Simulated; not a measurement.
**Pd (Fm-3m): test of the smearing width in Python**

A script is to give a test of the smearing width; the system is Pd (Fm-3m).

All numbers are computed with an electronic-structure code through its Python package. Level of theory: DFT PBE, plane waves, PAW.

## Step 1: The system

Symmetry: Fm-3m, No. 225, cubic system. The conventional cell has a = 3.893 Å, b = 3.893 Å, c = 3.893 Å, α = 90.00°, β = 90.00°, γ = 90.00°. Around Pd (site symmetry m-3m) lie 12 Pd at 2.75 Å.

The script holds or builds the structure itself.

## Step 2: Script

Contents of pd_smear.py:

```python
"""Smearing width test for Pd."""

import dft as az

config = {
    "mesh": (11, 11, 11),
    "tolerance": 1e-08,
}


def main() -> None:
    lattice = az.Lattice.of(
        [0.0, 1.9465, 1.9465],
        [1.9465, 0.0, 1.9465],
        [1.9465, 1.9465, 0.0],
    )
    sites = [
        ("Pd", [0.0, 0.0, 0.0]),
    ]
    xtal = az.Crystal(lattice=lattice)
    for symbol, position in sites:
        xtal = xtal.atom(symbol, position)

    base = (
        xtal.calculation()
        .functional(az.Functional.PBE)
        .basis(38 * az.Ry)
        .kpoints(mesh=config["mesh"])
        .scf(tolerance=config["tolerance"])
    )

    rows = []
    for value in [0.25, 0.15, 0.1, 0.05, 0.025]:
        summary = base.occupations("fermi_dirac", width=value).run().report
        rows.append((value, summary["free_energy_ev"] / len(summary["lattice"]["sites"]), summary["n_iterations"], summary["n_kpoints"]))

    print("  width (eV)   F/atom (eV)    iterations      k-points")
    for row in rows:
        print(f"{str(row[0]):>12s}  {row[1]:12.5f}  {row[2]:12d}  {row[3]:12d}")

    # the last row is the reference
    for row in rows[:-1]:
        shift = 1000 * (row[1] - rows[-1][1])
        print(f"{row[0]}: {shift:+.2f} meV/atom" + ("  (within 1 meV)" if abs(shift) < 1 else ""))


if __name__ == "__main__":
    main()
```

## Step 3: What the engine is handed

The engine receives this input (first run):

```yaml
crystal:
  lattice:
    - [0.0, 1.9465, 1.9465]
    - [1.9465, 0.0, 1.9465]
    - [1.9465, 1.9465, 0.0]
  atoms:
    - { symbol: Pd, position: [0.0, 0.0, 0.0] }
basis:
  ecutwfc: 517.016338673772
kpoints:
  mp_grid:
    grid: [11, 11, 11]
hamiltonian:
  xc: pbe
scf:
  convergence:
    dr2_threshold: 1.0e-08
  occupations:
    method: fermi_dirac
    width: 0.25
```

## Step 4: The run

On the command line:

```sh
python pd_smear.py
```

Standard output:

```text
  width (eV)   F/atom (eV)    iterations      k-points
        0.25   -6973.00189             6            56
        0.15   -6972.90288             6            56
         0.1   -6972.86349             6            56
        0.05   -6972.83491             6            56
       0.025   -6972.82713             6            56
0.25: -174.75 meV/atom
0.15: -75.74 meV/atom
0.1: -36.35 meV/atom
0.05: -7.78 meV/atom
```

Wall time 3.3 s (1 thread of Arm Neoverse V2, shared host); peak memory 0.31 GiB.

## Step 5: Inputs of later runs

The engine's inputs for some of the other runs:

Run 3, against run 1:

```diff
@@ -20 +20 @@
-    width: 0.25
+    width: 0.1
```

Run 4, against run 1:

```diff
@@ -20 +20 @@
-    width: 0.25
+    width: 0.05
```

Run 5, against run 1:

```diff
@@ -20 +20 @@
-    width: 0.25
+    width: 0.025
```

Lines on the test bed's own set-up are left out of the output.

## Step 6: The engine's runs

One row for each of the 5 runs:

```csv
run,width (eV),energy from run 5 (meV/atom),the same at zero width (meV/atom),SCF cycles,CPU time (s)
1,0.25,-174.75,-39.63,6,0.6
2,0.15,-75.74,-13.17,6,0.56
3,0.1,-36.35,-3.93,6,0.56
4,0.05,-7.78,0.17,6,0.56
5,0.025,0.00,0.00,6,0.57
```

Energies are free energies F = E - TS of the smeared occupations. 

## Step 7: Outcome

```
                              quantity           value
                         runs compared               5
       last run but one, from the last  -7.78 meV/atom
within 5 meV/atom of the last run from  no earlier run
```

In words: Going from 0.025 to 0.25 eV changes F by -174.8 meV an atom. Reading the output:
- The mesh is modest for a metal, so energies can be off by several to tens of meV an atom and pressures by half a GPa or more; differences at equal mesh fare better.
- The smearing is wide enough that free energy and stress hold a thermal part of the electrons.
- The narrowest width needs the finest mesh, so the last row is no converged reference.
